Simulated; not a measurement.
**AlGaN₂: energy over two strains**

Aim: map the energy of AlGaN2 (P-4m2, No. 115; 4 atoms in the cell) over two coordinates, and find its wells, ridges and stiffness.

Program: an electronic-structure code. Level of theory: DFT LDA, scalar-relativistic, plane waves, PAW. These are calculated values, not measurements.

3 further runs of the same task are left out: 3 set aside as unsound or not needed.

### Step 1. The system as given

Symmetry: P-4m2, No. 115, tetragonal system. Conventional cell: a = 3.115 Å, b = 3.115 Å, c = 4.384 Å, α = 90.00°, β = 90.00°, γ = 90.00°. Al (site symmetry -4m2) has 4 N at 1.88 Å as nearest neighbours. Ga (site symmetry -4m2) has 4 N at 1.93 Å as nearest neighbours. Around N (site symmetry 2mm) lie 2 Al at 1.88 Å and 2 Ga at 1.93 Å.

Coordinates:

```
CELL_PARAMETERS angstrom
3.11521 0.00000 0.00000
0.00000 3.11521 0.00000
0.00000 0.00000 4.38394
ATOMIC_POSITIONS crystal
Al 0.50000 0.50000 0.50000
Ga 0.00000 0.00000 0.00000
N 0.50000 0.00000 0.74007
N 0.00000 0.50000 0.25993
```

It goes back to an entry of the Materials Project, which need not be the stable form.

This cell was relaxed beforehand with the same method: volume 10.64 Å³/atom, gap on the mesh 3.06 eV.

### Step 2. Reference run

input.yaml

```yaml
crystal:
  lattice:
    - [3.1152128962, 0.0, 0.0]
    - [0.0, 3.1152128962, 0.0]
    - [0.0, 0.0, 4.3839389486]
  atoms:
    - { symbol: Al, position: [0.5, 0.5, 0.5] }
    - { symbol: Ga, position: [0.0, 0.0, 0.0] }
    - { symbol: "N", position: [0.5, 0.0, 0.740073839] }
    - { symbol: "N", position: [0.0, 0.5, 0.259926161] }
basis:
  ecutwfc: 520.0
kpoints:
  mp_grid: { grid: [8, 8, 6] }
hamiltonian:
  xc: lda
  pseudopotentials: { kind: paw, paw: { folder: soft_1 } }
scf:
  occupations: { method: gaussian, width: 0.05 }
output:
  forces: true
  stress: true
  eigenvalues: true
  write_density: true
  write_potential: true
  elf: true
  volumetric_format: npy
```

On the command line:

```sh
dft run input.yaml --threads 1 --pin off --max-ram 2048MiB --backend cpu --events-out ev --progress --plain --runs-dir out
```

Output, shortened:

```text
Warning: <dir> the record states the generating functional pbe (its physics header spells it `PBE`), which answers neither for hamiltonian.xc's functional nor for the lda family's — results may be inconsistent (PPs are generated against a specific XC)
[...]
Warning: RAYON_NUM_THREADS=1 ignored (pool sized by the plan → 1); use --threads N
[...]
Pseudopotentials: kind: paw
Pseudopotential: Al, paw, valence charge 3, recommended cutoff 420 eV (normal), <dir>
Pseudopotential: Ga, paw, valence charge 13, recommended cutoff 420 eV (normal), <dir>
Pseudopotential: N, paw, valence charge 5, recommended cutoff 420 eV (normal), <dir>
Functional definition: SPW92
[...]
Crystal: 4 atoms, lattice volume = 42.544 Å³
Basis set: ecut = 520 eV, 1141 PW (Γ)
Bands: 17, of which v1, the nominal top of the filled ones, is band 13 counted from 1 (12 counted from 0)
Symmetry: 8 space group operations
Space group: P-4m2 (ITA 115), of the structure as read, at distance tolerance 3.5e-5 Å
k-points: 60 of 384 (time reversal used)
[...]
SCF iter   1: F=—  HF=-4973.978045 eV  |F-HF|=—  |Δ(HF+E_count)|=         —  Δρ=1.24e-1  dr2=6.37e0  ethr=3.10e-3  ⟨swp⟩=5.3  Hψ=4893  notcnv=0
[...]
SCF iter   7: F=-4971.903613 eV  HF=-4971.903613 eV  |F-HF|=7.41e-9  |Δ(HF+E_count)|=   6.58e-7  Δρ=9.43e-6  dr2=1.72e-8  ethr=3.85e-10  ⟨swp⟩=5.5  Hψ=6440  notcnv=0
[...]
SCF converged after 7 iterations
Free energy (F): -4971.903613 eV
[...]
E sigma→0 (E₀):  -4971.903613 eV
Fermi energy:    9.938008 eV
[...]
--- Forces (eV/Å), atoms counted from 1 ---
  atom   1  Al    -0.00000000     0.00000000     0.00000000
  atom   2  Ga    -0.00000000     0.00000000     0.00000000
  atom   3  N      0.00000000     0.00000000    -0.00045466
  atom   4  N      0.00000000     0.00000000     0.00045466
[...]
--- Stress (GPa, compression-positive) ---
       -0.005636       0.000000      -0.000000
        0.000000      -0.005636       0.000000
       -0.000000       0.000000       0.001558
  P = ⅓ Tr σ = -0.0032 GPa (-0.032 kbar)
--- Band table (eV; the first three rows and the last of 60) ---
  k-point 0: bands = ["-7.1400", "-5.7327", "-4.7145", "-4.7145", "-4.6690", "-4.4931", "-3.1812", "2.7457", "6.0053", "6.0053", "8.1853", "8.4082", "8.4082", "11.4672", "11.9116", "15.9893", "19.7123"]
[...]
```

Wall time 4.9 s (1 thread of AMD EPYC 7R43 (Zen 3), shared host); peak memory 0.41 GiB.

Density in a lattice plane of the grid's cell (edges 3.12 and 4.38 Å, at 0.000 of the third edge), which holds Ga and N.

Ten even steps from '0' (0.04 e/Å³) to '9' (51.22 e/Å³):
```
641000000000000014
110000000000000001
000000000000000000
000000000000000000
000000000000000000
000000000000000000
000000000000000000
000000000000000000
000000000000000000
000000000000000000
000000000000000000
000000000000000000
000000000000000000
000000000000000000
000000000000000000
000000000000000000
000000000000000000
110000000000000001
641000000000000014
963000000000000036
```
Columns run along the first of these edges and rows up along the second, over one cell in 18 and 20 even steps from the bottom left corner. Atoms in the plane (fractional): Ga at (0.00, 0.00), N at (0.50, 0.74).

ELF in the same plane.

Ten even steps from '0' (0.01) to '9' (0.81):
```
000123578887532100
001235799999753210
112358998889985321
223479985358997432
123589862026898532
113589863136898531
012478987778987421
001357999999975310
000136799999763100
000013578887531000
000001245554210000
000000112221100000
000000000000000000
111100000000000111
111111000000011111
222221100000112222
112222110001122221
001122211111222110
000122222222222100
300012345554321000
```
Columns run along the first of these edges and rows up along the second, over one cell in 18 and 20 even steps from the bottom left corner. Atoms in the plane (fractional): Ga at (0.00, 0.00), N at (0.50, 0.74).

Both are smooth fields of the valence electrons: close to the nuclei they are not physical.

Outside the cores ELF peaks at 0.90 on the N–Al line, 0.7 Å from N; 0.83 in the shell around N, 0.7 Å from N.

### Step 3. Plan of the scan

The energy is mapped over two homogeneous strains (x along [1 0 0], y along [0 1 0], z along [0 0 1] of the conventional cell).

The axes are (1) equal engineering shear yz, xz and xy: 5 values from −11.0 %; (2) equal normal strain along x, y and z: 5 values from −3.0 %.

Relaxed at each point: the atoms inside the fixed cell. Energies count from the relaxed crystal. Points are written as (first, second).

Of the runs on the grid, 8 are shown in the steps below; the others differ only in the two coordinates.

### Step 4. Point (11.0 %, −3.0 %)

Edit input.yaml of step 2 so:

```diff
@@ -2,5 +2,5 @@
   lattice:
-    - [3.1152128962, 0.0, 0.0]
-    - [0.0, 3.1152128962, 0.0]
-    - [0.0, 0.0, 4.3839389486]
+    - [3.0217565093, 0.1713367093, 0.1713367093]
+    - [0.1713367093, 3.0217565093, 0.1713367093]
+    - [0.2411166422, 0.2411166422, 4.2524207801]
   atoms:
@@ -23,5 +23,5 @@
   eigenvalues: true
-  write_density: true
-  write_potential: true
-  elf: true
-  volumetric_format: npy
+relax:
+  adjacent_minimum: "off"
+  f_tol: 0.01
+  max_steps: 30
```

On the command line:

```sh
dft run input.yaml --threads 1 --pin off --max-ram 2048MiB --backend cpu --events-out ev --progress --plain --runs-dir out
```

Output, shortened:

```text
Warning: <dir> the record states the generating functional pbe (its physics header spells it `PBE`), which answers neither for hamiltonian.xc's functional nor for the lda family's — results may be inconsistent (PPs are generated against a specific XC)
[...]
Warning: output.stress: scf.convergence.dr2_threshold = 1e-7 eV (the SCF's general default) is looser than the 4e-10 eV advised for a printed stress (1e-10 eV for each atom of the cell: 4). What an SCF threshold leaves in a stress goes as its square root, and in the free energy as the [...]
Warning: RAYON_NUM_THREADS=1 ignored (pool sized by the plan → 1); use --threads N
[...]
[... 5 set-up lines as earlier in the session ...]
[...]
Crystal: 4 atoms, lattice volume = 38.469 Å³
Basis set: ecut = 520 eV, 1039 PW (Γ)
Bands: 17, of which v1, the nominal top of the filled ones, is band 13 counted from 1 (12 counted from 0)
[...]
E sigma→0 (E₀):  -4971.041591 eV
Fermi energy:    11.124909 eV
[...]
--- Forces (eV/Å), atoms counted from 1 ---
  atom   1  Al    -0.00355914     0.00355914     0.00000000
  atom   2  Ga     0.00240966    -0.00240966     0.00000000
  atom   3  N     -0.00228397    -0.00343167     0.00181193
  atom   4  N      0.00343167     0.00228397    -0.00181193
[...]
--- Stress (GPa, compression-positive) ---
       20.531443      -4.291697     -18.208513
       -4.291697      20.531443     -18.208513
      -18.208513     -18.208513      25.582580
  P = ⅓ Tr σ = 22.2152 GPa (222.152 kbar)
--- Band table (eV; the first three rows and the last of 114) ---
  k-point 0: bands = ["-6.4563", "-4.5705", "-3.4251", "-3.4162", "-3.3717", "-3.1543", "-1.7908", "3.9316", "7.3231", "7.3715", "9.1206", "9.9844", "10.2859", "13.1584", "13.3593", "17.9585", "20.3632"]
[...]
--- Relaxed structure (6 steps of the walk, 6 accepted, 0 SCFs on fresh bases) ---
  F+E_penalty+E_count = -4971.04159087 eV   max|allowed force component| = 3.559e-3 eV/Å
  atoms:
    - { symbol: Al, position: [0.48698247947118106, 0.5130175205288188, 0.5] }
    - { symbol: Ga, position: [-0.02151367509922884, 0.021513675099228833, 2.168404344971009e-19] }
    - { symbol: N, position: [0.5153143180238526, -0.019216877604195076, 0.7402620478194534] }
    - { symbol: N, position: [0.01921687760419509, 0.4846856819761473, 0.2597379521805466] }
```

Wall time 37 s (1 thread of AMD EPYC 7R43 (Zen 3), shared host); peak memory 0.47 GiB.

The steps of the relaxation:

| step | E - E(step 1) (eV/cell) | largest force component (eV/Å) |
| --- | --- | --- |
| 1 | 0.0000 | 1.8250 |
| 2 | -0.1671 | 1.3016 |
| 3 | -0.3359 | 0.1289 |
| 4 | -0.3366 | 0.1193 |
| 5 | -0.3372 | 0.0036 |
| 6 | -0.3372 | 0.0036 |

Step 1 is the start.

Energy on the map's scale: 216 meV/atom.

### Step 5. Grid point (11.0 %, 0.0 %)

Edit input.yaml of step 4 so:

```diff
@@ -2,5 +2,5 @@
   lattice:
-    - [3.0217565093, 0.1713367093, 0.1713367093]
-    - [0.1713367093, 3.0217565093, 0.1713367093]
-    - [0.2411166422, 0.2411166422, 4.2524207801]
+    - [3.1152128962, 0.1713367093, 0.1713367093]
+    - [0.1713367093, 3.1152128962, 0.1713367093]
+    - [0.2411166422, 0.2411166422, 4.3839389486]
   atoms:
```

On the command line:

```sh
dft run input.yaml --threads 1 --pin off --max-ram 2048MiB --backend cpu --events-out ev --progress --plain --runs-dir out
```

Output, shortened:

```text
Warning: <dir> the record states the generating functional pbe (its physics header spells it `PBE`), which answers neither for hamiltonian.xc's functional nor for the lda family's — results may be inconsistent (PPs are generated against a specific XC)
[...]
Warning: output.stress: scf.convergence.dr2_threshold = 1e-7 eV (the SCF's general default) is looser than the 4e-10 eV advised for a printed stress (1e-10 eV for each atom of the cell: 4). What an SCF threshold leaves in a stress goes as its square root, and in the free energy as the [...]
Warning: RAYON_NUM_THREADS=1 ignored (pool sized by the plan → 1); use --threads N
[...]
[... 5 set-up lines as earlier in the session ...]
[...]
Crystal: 4 atoms, lattice volume = 42.172 Å³
Basis set: ecut = 520 eV, 1141 PW (Γ)
Bands: 17, of which v1, the nominal top of the filled ones, is band 13 counted from 1 (12 counted from 0)
[...]
E sigma→0 (E₀):  -4971.322736 eV
Fermi energy:    9.829733 eV
[...]
--- Forces (eV/Å), atoms counted from 1 ---
  atom   1  Al     0.00127577    -0.00127577     0.00000000
  atom   2  Ga    -0.00116273     0.00116273     0.00000000
  atom   3  N      0.00009048     0.00020640    -0.00028688
  atom   4  N     -0.00020640    -0.00009048     0.00028688
[...]
--- Stress (GPa, compression-positive) ---
       -0.473938      -5.474240     -16.907808
       -5.474240      -0.473938     -16.907808
      -16.907808     -16.907808       3.584957
  P = ⅓ Tr σ = 0.8790 GPa (8.790 kbar)
--- Band table (eV; the first three rows and the last of 114) ---
  k-point 0: bands = ["-7.0387", "-5.5992", "-4.6541", "-4.6432", "-4.6029", "-4.4422", "-3.0025", "2.9567", "6.2340", "6.2586", "7.9723", "8.6828", "8.8895", "11.2211", "12.0193", "16.2429", "18.4927"]
[...]
--- Relaxed structure (6 steps of the walk, 6 accepted, 0 SCFs on fresh bases) ---
  F+E_penalty+E_count = -4971.32273563 eV   max|allowed force component| = 1.276e-3 eV/Å
  atoms:
    - { symbol: Al, position: [0.4898386152796633, 0.5101613847203368, 0.49999999999999983] }
    - { symbol: Ga, position: [-0.015400856016287205, 0.015400856016287205, -1.179676615580892e-18] }
    - { symbol: N, position: [0.5112935270771539, -0.014268713659470106, 0.7401193430181209] }
    - { symbol: N, position: [0.01426871365947012, 0.4887064729228461, 0.2598806569818791] }
```

Run time: 47 s. Hardware: 1 thread of AMD EPYC 7R43 (Zen 3), shared host; peak memory 0.47 GiB.

Step by step:

```csv
step,E - E(step 1) (eV/cell),largest force component (eV/Å)
1,0.0000,1.1499
2,-0.0791,0.8065
3,-0.1577,0.0493
4,-0.1577,0.0467
5,-0.1579,0.0013
6,-0.1579,0.0013
```

Step 1 is the start.

That is 145 meV/atom from the zero.

### Step 6. Grid point (11.0 %, −1.5 %)

Edit input.yaml of step 5 so:

```diff
@@ -2,5 +2,5 @@
   lattice:
-    - [3.1152128962, 0.1713367093, 0.1713367093]
-    - [0.1713367093, 3.1152128962, 0.1713367093]
-    - [0.2411166422, 0.2411166422, 4.3839389486]
+    - [3.0684847028, 0.1713367093, 0.1713367093]
+    - [0.1713367093, 3.0684847028, 0.1713367093]
+    - [0.2411166422, 0.2411166422, 4.3181798644]
   atoms:
```

On the command line:

```sh
dft run input.yaml --threads 1 --pin off --max-ram 2048MiB --backend cpu --events-out ev --progress --plain --runs-dir out
```

Output, shortened:

```text
[...]
relax step   6: F+E_penalty+E_count = -4971.24172408 eV  Δ(F+E_penalty+E_count) = -1.091e-11 eV  max|allowed force component| = 2.327e-3 eV/Å  Δτ_max = 0.0000 Å  (6 SCF iters, accepted)
SCF converged after 6 iterations
Free energy (F): -4971.241724 eV
[...]
E sigma→0 (E₀):  -4971.241724 eV
Fermi energy:    10.459634 eV
[...]
--- Forces (eV/Å), atoms counted from 1 ---
  atom   1  Al    -0.00033543     0.00033543     0.00000000
  atom   2  Ga     0.00023373    -0.00023373    -0.00000000
  atom   3  N     -0.00222721    -0.00232650     0.00172504
  atom   4  N      0.00232650     0.00222721    -0.00172504
[...]
--- Stress (GPa, compression-positive) ---
        9.005565      -5.008672     -17.724884
       -5.008672       9.005565     -17.724884
      -17.724884     -17.724884      13.496728
  P = ⅓ Tr σ = 10.5026 GPa (105.026 kbar)
--- Band table (eV; the first three rows and the last of 114) ---
  k-point 0: bands = ["-6.7547", "-5.0946", "-4.0469", "-4.0452", "-3.9979", "-3.8111", "-2.4118", "3.4300", "6.7618", "6.7972", "8.5277", "9.3150", "9.5722", "12.1636", "12.6692", "17.0903", "19.4064"]
[...]
--- Relaxed structure (6 steps of the walk, 6 accepted, 0 SCFs on fresh bases) ---
  F+E_penalty+E_count = -4971.24172408 eV   max|allowed force component| = 2.327e-3 eV/Å
  atoms:
    - { symbol: Al, position: [0.4883063156902292, 0.5116936843097707, 0.49999999999999983] }
    - { symbol: Ga, position: [-0.018421753940051886, 0.018421753940051886, 1.2927763477296054e-18] }
    - { symbol: N, position: [0.5134358075849805, -0.016679630664841974, 0.7402073270336054] }
    - { symbol: N, position: [0.01667963066484197, 0.48656419241501925, 0.2597926729663945] }
```

Run time: 50 s. Hardware: 1 thread of AMD EPYC 7R43 (Zen 3), shared host; peak memory 0.47 GiB.

On the map this point reads 165 meV/atom.

### Step 7. Point (11.0 %, 1.5 %)

Edit input.yaml of step 6 so:

```diff
@@ -2,5 +2,5 @@
   lattice:
-    - [3.0684847028, 0.1713367093, 0.1713367093]
-    - [0.1713367093, 3.0684847028, 0.1713367093]
-    - [0.2411166422, 0.2411166422, 4.3181798644]
+    - [3.1619410896, 0.1713367093, 0.1713367093]
+    - [0.1713367093, 3.1619410896, 0.1713367093]
+    - [0.2411166422, 0.2411166422, 4.4496980328]
   atoms:
```

On the command line:

```sh
dft run input.yaml --threads 1 --pin off --max-ram 2048MiB --backend cpu --events-out ev --progress --plain --runs-dir out
```

Output, shortened:

```text
Warning: <dir> the record states the generating functional pbe (its physics header spells it `PBE`), which answers neither for hamiltonian.xc's functional nor for the lda family's — results may be inconsistent (PPs are generated against a specific XC)
[...]
Warning: output.stress: scf.convergence.dr2_threshold = 1e-7 eV (the SCF's general default) is looser than the 4e-10 eV advised for a printed stress (1e-10 eV for each atom of the cell: 4). What an SCF threshold leaves in a stress goes as its square root, and in the free energy as the [...]
Warning: RAYON_NUM_THREADS=1 ignored (pool sized by the plan → 1); use --threads N
[...]
[... 5 set-up lines as earlier in the session ...]
[...]
Crystal: 4 atoms, lattice volume = 44.110 Å³
Basis set: ecut = 520 eV, 1177 PW (Γ)
Bands: 17, of which v1, the nominal top of the filled ones, is band 13 counted from 1 (12 counted from 0)
[...]
E sigma→0 (E₀):  -4971.300052 eV
Fermi energy:    9.233195 eV
[...]
--- Forces (eV/Å), atoms counted from 1 ---
  atom   1  Al    -0.00007979     0.00007979     0.00000000
  atom   2  Ga     0.00026017    -0.00026017    -0.00000000
  atom   3  N      0.00001179     0.00019500     0.00005700
  atom   4  N     -0.00019500    -0.00001179    -0.00005700
[...]
--- Stress (GPa, compression-positive) ---
       -8.208973      -5.739532     -15.831108
       -5.739532      -8.208973     -15.831108
      -15.831108     -15.831108      -4.486826
  P = ⅓ Tr σ = -6.9683 GPa (-69.683 kbar)
--- Band table (eV; the first three rows and the last of 114) ---
  k-point 0: bands = ["-7.3104", "-6.0861", "-5.2390", "-5.2194", "-5.1874", "-5.0490", "-3.5643", "2.5086", "5.7372", "5.7530", "7.4512", "8.0857", "8.2359", "10.3278", "11.4067", "15.4129", "17.6193"]
[...]
--- Relaxed structure (7 steps of the walk, 7 accepted, 0 SCFs on fresh bases) ---
  F+E_penalty+E_count = -4971.30005239 eV   max|allowed force component| = 2.609e-4 eV/Å
  atoms:
    - { symbol: Al, position: [0.4915102782371456, 0.5084897217628545, 0.4999999999999999] }
    - { symbol: Ga, position: [-0.012371161321137126, 0.012371161321137124, 1.2108369678437282e-18] }
    - { symbol: N, position: [0.5089756969959439, -0.011885186088047409, 0.7399449011074052] }
    - { symbol: N, position: [0.01188518608804743, 0.49102430300405603, 0.26005509889259476] }
```

It took 47 s on 1 thread of AMD EPYC 7R43 (Zen 3), shared host; peak memory 0.49 GiB.

The steps of the relaxation:

```csv
step,energy from step 1 (eV/cell),largest force component (eV/Å)
1,0.0000,0.8749
2,-0.0488,0.6102
3,-0.0973,0.0278
4,-0.0973,0.0278
5,-0.0974,0.0261
6,-0.0974,0.0003
7,-0.0974,0.0003
```

Step 1 is the start.

On the map this point reads 151 meV/atom.

### Step 8. Point (−5.5 %, 0.0 %)

Edit input.yaml of step 7 so:

```diff
@@ -2,5 +2,5 @@
   lattice:
-    - [3.1619410896, 0.1713367093, 0.1713367093]
-    - [0.1713367093, 3.1619410896, 0.1713367093]
-    - [0.2411166422, 0.2411166422, 4.4496980328]
+    - [3.1152128962, -0.0856683546, -0.0856683546]
+    - [-0.0856683546, 3.1152128962, -0.0856683546]
+    - [-0.1205583211, -0.1205583211, 4.3839389486]
   atoms:
```

On the command line:

```sh
dft run input.yaml --threads 1 --pin off --max-ram 2048MiB --backend cpu --events-out ev --progress --plain --runs-dir out
```

Output, shortened:

```text
[...]
relax step   5: F+E_penalty+E_count = -4971.72912522 eV  Δ(F+E_penalty+E_count) = -1.062e-5 eV  max|allowed force component| = 5.043e-3 eV/Å  Δτ_max = 0.0010 Å  (6 SCF iters, accepted)
SCF converged after 6 iterations
Free energy (F): -4971.729125 eV
[...]
E sigma→0 (E₀):  -4971.729125 eV
Fermi energy:    10.079764 eV
[...]
--- Forces (eV/Å), atoms counted from 1 ---
  atom   1  Al    -0.00333880     0.00333880     0.00000000
  atom   2  Ga     0.00325534    -0.00325534    -0.00000000
  atom   3  N     -0.00495174    -0.00504599     0.00042915
  atom   4  N      0.00504599     0.00495174    -0.00042915
[...]
--- Stress (GPa, compression-positive) ---
       -0.118746       4.113517       9.929061
        4.113517      -0.118746       9.929061
        9.929061       9.929061       1.166147
  P = ⅓ Tr σ = 0.3096 GPa (3.096 kbar)
--- Band table (eV; the first three rows and the last of 114) ---
  k-point 0: bands = ["-7.1151", "-5.6967", "-4.7131", "-4.6944", "-4.6572", "-4.4861", "-3.1373", "2.8007", "6.0678", "6.0736", "8.0748", "8.2890", "8.7789", "11.3806", "11.9417", "16.0637", "18.7997"]
[...]
--- Relaxed structure (5 steps of the walk, 5 accepted, 0 SCFs on fresh bases) ---
  F+E_penalty+E_count = -4971.72912522 eV   max|allowed force component| = 5.043e-3 eV/Å
  atoms:
    - { symbol: Al, position: [0.5037225247828407, 0.4962774752171593, 0.5000000000000001] }
    - { symbol: Ga, position: [0.007435317495770433, -0.007435317495770431, 4.93176022450481e-19] }
    - { symbol: N, position: [0.4960703733791373, 0.007228215657748352, 0.7401331652230491] }
    - { symbol: N, position: [-0.007228215657748362, 0.5039296266208628, 0.259866834776951] }
```

Wall time 36 s (1 thread of AMD EPYC 7R43 (Zen 3), shared host); peak memory 0.48 GiB.

Energy on the map's scale: 44 meV/atom.

[end of part 1 of 2]
